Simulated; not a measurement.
# C₃H₅F₃O: a spread of methods and bases

How do the results and run time of C₃H₅F₃O respond when the settings are drawn wide?

The runs use an electronic-structure code, Gaussian basis; the settings change from run to run.

### Step 1. The geometry

An earlier PBE0-D4 in a triple-zeta def2 set relaxation fixed the geometry.

12 atoms, charge 0, spin multiplicity 1.

Atoms are counted from 1 here; the program's logs count them from 0.

Bond lengths: F1–C2 1.381 Å, C2–O3 1.372 Å, C2–H8 1.091 Å, C2–H9 1.094 Å, O3–C4 1.407 Å, C4–C5 1.510 Å, C4–H10 1.095 Å, C4–H11 1.093 Å, C5–F6 1.360 Å, C5–F7 1.352 Å, C5–H12 1.096 Å. Angles: F1–C2–O3 110.4°, F1–C2–H8 108.0°, F1–C2–H9 106.7°, O3–C2–H8 107.0°, O3–C2–H9 112.7°, H8–C2–H9 111.9°, C2–O3–C4 115.3°, O3–C4–C5 112.0°, O3–C4–H10 111.8°, O3–C4–H11 107.8°, C5–C4–H10 109.0°, C5–C4–H11 108.0°, H10–C4–H11 108.0°, C4–C5–F6 110.6°, C4–C5–F7 110.8°, C4–C5–H12 111.6°, F6–C5–F7 107.2°, F6–C5–H12 108.0° and more.

### Step 2. PBE-QIDH/aug-pcseg-2

This run has coordinates scaled by 0.92, the search for lower states set to off.

in.yaml

```yaml
crystal:
  periodic: [false, false, false]
  atoms:
    - {symbol: F, position_ang: [-0.134919, -2.204019, 0.854343]}
    - {symbol: C, position_ang: [0.205458, -1.026172, 1.188784]}
    - {symbol: O, position_ang: [0.835945, -0.466227, 0.249696]}
    - {symbol: C, position_ang: [0.113240, -0.093533, -0.757229]}
    - {symbol: C, position_ang: [-0.219010, 1.253764, -0.690427]}
    - {symbol: F, position_ang: [-0.881136, 1.494179, 0.343639]}
    - {symbol: F, position_ang: [0.803841, 1.959849, -0.644839]}
    - {symbol: H, position_ang: [0.835844, -1.094776, 1.966280]}
    - {symbol: H, position_ang: [-0.640787, -0.538818, 1.433318]}
    - {symbol: H, position_ang: [-0.731430, -0.636805, -0.832718]}
    - {symbol: H, position_ang: [0.651875, -0.239617, -1.593258]}
    - {symbol: H, position_ang: [-0.768172, 1.541391, -1.486216]}
basis:
  gaussian: {orbitals: aug-pcseg-2}
hamiltonian: {xc: {name: PBE-QIDH}}
scf: {lower_state_search: off}
output: {forces: true}
```

Started as:

```sh
$ dft run in.yaml --threads 4 --pin off --events-out ev --progress --plain --max-ram 11315MiB
```

The log of the run, shortened:

```text
Functional definition: PBE-QIDH
  name "PBE-QIDH"
  cite "Brémond, Sancho-García, Pérez-Jiménez & Adamo, J. Chem. Phys. 141, 031101 (2014) doi:10.1063/1.4890314"
  cite "Perdew, Burke & Ernzerhof, Phys. Rev. Lett. 77, 3865 (1996) doi:10.1103/PhysRevLett.77.3865"
[...]
2717 factors; integrals over basis functions are off by at most 1.0e-3 eV
[...]
mean field -13362.59148682 eV, -491.0661796509 hartree, gradient 8.7e-6 eV, S^2 0.000000; 0 other end points of the search recorded, 0 dependent functions left out
7 core orbitals not correlated: weight in the atoms' cores, before any rotation towards them, 1.000 or more for the frozen orbitals, at most 0.000 for the correlated occupied ones
reference -13362.59150642 eV, -491.0661803710 hartree; 22, 22 occupied and 408, 408 virtual orbitals, 2717 factors
second order -43.51499946 eV of doubles, -0.00000000 eV of singles
[...]
Total energy: -13377.09650624 eV, -491.5992292826 hartree
Atom 0 at    -0.134919    -2.204019     0.854343 Å, force    -1.719026    -5.704452    -1.397669 eV/Å
Atom 1 at     0.205458    -1.026172     1.188784 Å, force    -0.399006     0.243815     2.551677 eV/Å
Atom 2 at     0.835945    -0.466227     0.249696 Å, force     5.996892     1.469193    -0.362142 eV/Å
Atom 3 at     0.113240    -0.093533    -0.757229 Å, force    -0.380933    -0.824984    -1.757429 eV/Å
Atom 4 at    -0.219010     1.253764    -0.690427 Å, force    -1.172847    -0.541055    -2.042829 eV/Å
Atom 5 at    -0.881136     1.494179     0.343639 Å, force    -3.809997     1.279652     5.496394 eV/Å
Atom 6 at     0.803841     1.959849    -0.644839 Å, force     5.794506     3.949419    -0.008915 eV/Å
Atom 7 at     0.835844    -1.094776     1.966280 Å, force     2.150352    -0.088299     3.216865 eV/Å
Atom 8 at    -0.640787    -0.538818     1.433318 Å, force    -3.040781     1.921340     1.171140 eV/Å
Atom 9 at    -0.731430    -0.636805    -0.832718 Å, force    -3.044952    -1.998291    -0.486666 eV/Å
Atom 10 at     0.651875    -0.239617    -1.593258 Å, force     1.710427    -0.577418    -3.252375 eV/Å
Atom 11 at    -0.768172     1.541391    -1.486216 Å, force    -2.084635     0.871080    -3.128052 eV/Å
Dipole moment:    -0.213546     0.021906    -0.207909 e Å
Checks for a lower state left out: starts, cluster_reference, orbital_swaps, neighbouring_geometries, increment
```

Wall time 71 s (4 threads of Arm Neoverse V2, shared host); peak memory 3.1 GiB.

Largest force 7.012 eV/Å, dipole 1.44 D.

### Step 3. HF/x2c-TZVPPall

Options: finite nuclei.

in.yaml

```yaml
crystal:
  periodic: [false, false, false]
  atoms:
    - {symbol: F, position_ang: [-0.146651, -2.395672, 0.928634]}
    - {symbol: C, position_ang: [0.223324, -1.115405, 1.292156]}
    - {symbol: O, position_ang: [0.908636, -0.506769, 0.271409]}
    - {symbol: C, position_ang: [0.123087, -0.101667, -0.823075]}
    - {symbol: C, position_ang: [-0.238055, 1.362787, -0.750464]}
    - {symbol: F, position_ang: [-0.957757, 1.624108, 0.373521]}
    - {symbol: F, position_ang: [0.873740, 2.130270, -0.700912]}
    - {symbol: H, position_ang: [0.908526, -1.189973, 2.137261]}
    - {symbol: H, position_ang: [-0.696508, -0.585671, 1.557954]}
    - {symbol: H, position_ang: [-0.795032, -0.692179, -0.905128]}
    - {symbol: H, position_ang: [0.708559, -0.260453, -1.731802]}
    - {symbol: H, position_ang: [-0.834970, 1.675425, -1.615453]}
basis:
  gaussian: {orbitals: x2c-TZVPPall, nuclear_model: gaussian}
hamiltonian: {xc: {name: HF}}
```

The command is unchanged.

The log of the run:

```text
Functional definition: HF
  name "HF"
  cite "Fock, Z. Phys. 61, 126 (1930) doi:10.1007/BF01340294"
  parent pbe
  exchange = exact_x
  correlation = 0
1767 factors; their error is unknown
mean field evaluation 1: about -13336.2518 eV, gradient 4.4e1 eV
mean field evaluation 2: about -13339.2720 eV, gradient 2.4e1 eV
mean field evaluation 4: about -13340.1512 eV, gradient 7.5e-1 eV
mean field evaluation 8: about -13340.3504 eV, gradient 8.6e-1 eV
mean field -13340.35113829 eV, -490.2488619174 hartree, gradient 2.8e-5 eV, S^2 0.000000; 0 other end points of the search recorded, 0 dependent functions left out
reference -13340.35113829 eV, -490.2488619174 hartree; 29, 29 occupied and 258, 258 virtual orbitals, 1767 factors
Total energy: -13340.35113829 eV, -490.2488619174 hartree
Relativity: scalar
```

It took 1.8 s on 4 threads of Arm Neoverse V2, shared host; peak memory 0.62 GiB.

### Step 4. revPBE/pcseg-2

This run has atoms shaken by 0.03 Å.

in.yaml

```yaml
crystal:
  periodic: [false, false, false]
  atoms:
    - {symbol: F, position_ang: [-0.201108, -2.443023, 0.927789]}
    - {symbol: C, position_ang: [0.200379, -1.125867, 1.336783]}
    - {symbol: O, position_ang: [0.993361, -0.543803, 0.204692]}
    - {symbol: C, position_ang: [0.074363, -0.124702, -0.867435]}
    - {symbol: C, position_ang: [-0.228936, 1.425054, -0.771596]}
    - {symbol: F, position_ang: [-0.902379, 1.633438, 0.357979]}
    - {symbol: F, position_ang: [0.900730, 2.115487, -0.681516]}
    - {symbol: H, position_ang: [0.910155, -1.184380, 2.170565]}
    - {symbol: H, position_ang: [-0.701908, -0.581780, 1.547648]}
    - {symbol: H, position_ang: [-0.812683, -0.655318, -0.965630]}
    - {symbol: H, position_ang: [0.710893, -0.291451, -1.778795]}
    - {symbol: H, position_ang: [-0.829129, 1.658514, -1.591394]}
basis:
  gaussian: {orbitals: pcseg-2}
hamiltonian: {xc: {name: revPBE}}
```

The command is unchanged.

The log of the run:

```text
Functional definition: revPBE
  name "revPBE"
  cite "Zhang & Yang, Phys. Rev. Lett. 80, 890 (1998) doi:10.1103/PhysRevLett.80.890"
  cite "Perdew, Burke & Ernzerhof, Phys. Rev. Lett. 77, 3865 (1996) doi:10.1103/PhysRevLett.77.3865"
  parameter kappa = 1.245
  parameter beta = 0.06672455060314922
  exchange = pbe_x(kappa = kappa, mu = beta*pi^2/3)
  correlation = pbe_c(beta = beta)
1359 factors; their error is unknown
mean field evaluation 1: about -13383.8774 eV, gradient 5.7e1 eV
mean field evaluation 2: about -13377.1128 eV, gradient 8.0e1 eV
mean field evaluation 4: about -13390.4574 eV, gradient 6.9e0 eV
mean field evaluation 8: about -13390.5431 eV, gradient 2.4e-1 eV
mean field evaluation 16: about -13390.4594 eV, gradient 7.4e-4 eV
mean field -13390.45939906 eV, -492.0903065361 hartree, gradient 4.8e-5 eV, S^2 0.000000; 0 other end points of the search recorded, 0 dependent functions left out
reference -13390.45945866 eV, -492.0903087265 hartree; 29, 29 occupied and 251, 251 virtual orbitals, 1359 factors
Total energy: -13390.45945866 eV, -492.0903087265 hartree
```

Wall time 2.4 s (4 threads of Arm Neoverse V2, shared host); peak memory 0.37 GiB.

### Step 5. r2SCAN50/def2-SVPD

This run has high accuracy.

in.yaml

```yaml
crystal:
  periodic: [false, false, false]
  atoms:
    - {symbol: F, position_ang: [-0.146651, -2.395672, 0.928634]}
    - {symbol: C, position_ang: [0.223324, -1.115405, 1.292156]}
    - {symbol: O, position_ang: [0.908636, -0.506769, 0.271409]}
    - {symbol: C, position_ang: [0.123087, -0.101667, -0.823075]}
    - {symbol: C, position_ang: [-0.238055, 1.362787, -0.750464]}
    - {symbol: F, position_ang: [-0.957757, 1.624108, 0.373521]}
    - {symbol: F, position_ang: [0.873740, 2.130270, -0.700912]}
    - {symbol: H, position_ang: [0.908526, -1.189973, 2.137261]}
    - {symbol: H, position_ang: [-0.696508, -0.585671, 1.557954]}
    - {symbol: H, position_ang: [-0.795032, -0.692179, -0.905128]}
    - {symbol: H, position_ang: [0.708559, -0.260453, -1.731802]}
    - {symbol: H, position_ang: [-0.834970, 1.675425, -1.615453]}
basis:
  gaussian: {orbitals: def2-SVPD}
hamiltonian: {xc: {name: r2SCAN50}}
accuracy: high
output: {forces: true}
```

Launched as before.

The log of the run, shortened:

```text
Functional definition: r2SCAN50
  name "r2SCAN50"
  cite "Bursch, Neugebauer, Ehlert & Grimme, J. Chem. Phys. 156, 134105 (2022) doi:10.1063/5.0086040"
  cite "Furness, Kaplan, Ning, Perdew & Sun, J. Phys. Chem. Lett. 11, 8208 (2020) doi:10.1021/acs.jpclett.0c02405"
  cite "Furness, Kaplan, Ning, Perdew & Sun, J. Phys. Chem. Lett. 11, 9248 (2020) doi:10.1021/acs.jpclett.0c03077"
  parent r2scan
[...]
3925 factors; integrals over basis functions are off by at most 3.4e-9 eV
[...]
mean field -13370.80047290 eV, -491.3678543248 hartree, gradient 3.5e-8 eV, S^2 0.000000; 0 other end points of the search recorded, 0 dependent functions left out
[...]
reference -13370.80047355 eV, -491.3678543487 hartree; 29, 29 occupied and 163, 163 virtual orbitals, 3925 factors
Total energy: -13370.80047355 eV, -491.3678543487 hartree
[...]
Atom 2 at     0.908636    -0.506769     0.271409 Å, force    -0.866114    -0.111795    -0.043499 eV/Å
Atom 3 at     0.123087    -0.101667    -0.823075 Å, force     0.330149     0.054223     0.329697 eV/Å
Atom 4 at    -0.238055     1.362787    -0.750464 Å, force     0.187040     0.257133     0.417861 eV/Å
Atom 5 at    -0.957757     1.624108     0.373521 Å, force     0.456926    -0.171592    -0.601160 eV/Å
Atom 6 at     0.873740     2.130270    -0.700912 Å, force    -0.654615    -0.464146     0.016411 eV/Å
Atom 7 at     0.908526    -1.189973     2.137261 Å, force    -0.122015    -0.035236    -0.100471 eV/Å
Atom 8 at    -0.696508    -0.585671     1.557954 Å, force     0.119360    -0.063408    -0.073772 eV/Å
Atom 9 at    -0.795032    -0.692179    -0.905128 Å, force     0.087321     0.049686     0.043128 eV/Å
Atom 10 at     0.708559    -0.260453    -1.731802 Å, force    -0.068179     0.035040     0.093655 eV/Å
Atom 11 at    -0.834970     1.675425    -1.615453 Å, force     0.103299    -0.026791     0.159606 eV/Å
Dipole moment:    -0.270221     0.020621    -0.266130 e Å
```

It took 21 s on 4 threads of Arm Neoverse V2, shared host; peak memory 1.3 GiB.

Largest force 0.874 eV/Å, dipole 1.82 D.

### Step 6. B97M-V/aug-pcseg-2

Options: coordinates scaled by 0.92.

in.yaml

```yaml
crystal:
  periodic: [false, false, false]
  atoms:
    - {symbol: F, position_ang: [-0.134919, -2.204019, 0.854343]}
    - {symbol: C, position_ang: [0.205458, -1.026172, 1.188784]}
    - {symbol: O, position_ang: [0.835945, -0.466227, 0.249696]}
    - {symbol: C, position_ang: [0.113240, -0.093533, -0.757229]}
    - {symbol: C, position_ang: [-0.219010, 1.253764, -0.690427]}
    - {symbol: F, position_ang: [-0.881136, 1.494179, 0.343639]}
    - {symbol: F, position_ang: [0.803841, 1.959849, -0.644839]}
    - {symbol: H, position_ang: [0.835844, -1.094776, 1.966280]}
    - {symbol: H, position_ang: [-0.640787, -0.538818, 1.433318]}
    - {symbol: H, position_ang: [-0.731430, -0.636805, -0.832718]}
    - {symbol: H, position_ang: [0.651875, -0.239617, -1.593258]}
    - {symbol: H, position_ang: [-0.768172, 1.541391, -1.486216]}
basis:
  gaussian: {orbitals: aug-pcseg-2}
hamiltonian: {xc: {name: B97M-V}}
output: {forces: true}
```

Same command.

The log of the run, shortened:

```text
Functional definition: B97M-V
  name "B97M-V"
  cite "Mardirossian & Head-Gordon, J. Chem. Phys. 142, 074111 (2015) doi:10.1063/1.4907719"
  cite "Becke, J. Chem. Phys. 107, 8554 (1997) doi:10.1063/1.475007"
  cite "Vydrov & Van Voorhis, J. Chem. Phys. 133, 244103 (2010) doi:10.1063/1.3521275"
  # Of w^i u^j: cxij and so on, Table III.
[...]
  gx(w, u) = cx00 + cx01*u + cx02*u^2 + (cx10 + cx11*u)*w
  gss(w, u) = css00 + css02*u^2 + css10*w + (css32*w^3 + css42*w^4)*u^2
  gos(w, u) = cos00 + cos01*u + cos03*u^3 + cos10*w + cos32*w^3*u^2
[...]
      + integral(e_c_pw_mod_opposite_spin*gos(b97_w_opposite, b97_u_opposite)) + vv10(b, c)
1701 factors; their error is unknown
[...]
mean field -13388.82686798 eV, -492.0303121255 hartree, gradient 3.7e-5 eV, S^2 0.000000; 0 other end points of the search recorded, 0 dependent functions left out
[...]
Atom 2 at     0.835945    -0.466227     0.249696 Å, force     6.175243     1.447863    -0.262315 eV/Å
Atom 3 at     0.113240    -0.093533    -0.757229 Å, force    -0.548410    -0.751930    -1.963988 eV/Å
Atom 4 at    -0.219010     1.253764    -0.690427 Å, force    -1.250531    -0.789179    -2.308431 eV/Å
Atom 5 at    -0.881136     1.494179     0.343639 Å, force    -3.904739     1.341055     5.715743 eV/Å
Atom 6 at     0.803841     1.959849    -0.644839 Å, force     5.988701     4.084006     0.041755 eV/Å
Atom 7 at     0.835844    -1.094776     1.966280 Å, force     2.116593    -0.062423     3.168335 eV/Å
Atom 8 at    -0.640787    -0.538818     1.433318 Å, force    -3.004886     1.887875     1.187037 eV/Å
Atom 9 at    -0.731430    -0.636805    -0.832718 Å, force    -2.981704    -1.969864    -0.508481 eV/Å
Atom 10 at     0.651875    -0.239617    -1.593258 Å, force     1.666713    -0.586536    -3.195161 eV/Å
Atom 11 at    -0.768172     1.541391    -1.486216 Å, force    -2.081173     0.867302    -3.125970 eV/Å
Dipole moment:    -0.187292     0.020230    -0.193117 e Å
```

It took 22 s on 4 threads of Arm Neoverse V2, shared host; peak memory 1.1 GiB.

Largest force 7.249 eV/Å, dipole 1.30 D.

[end of part 1 of 2]
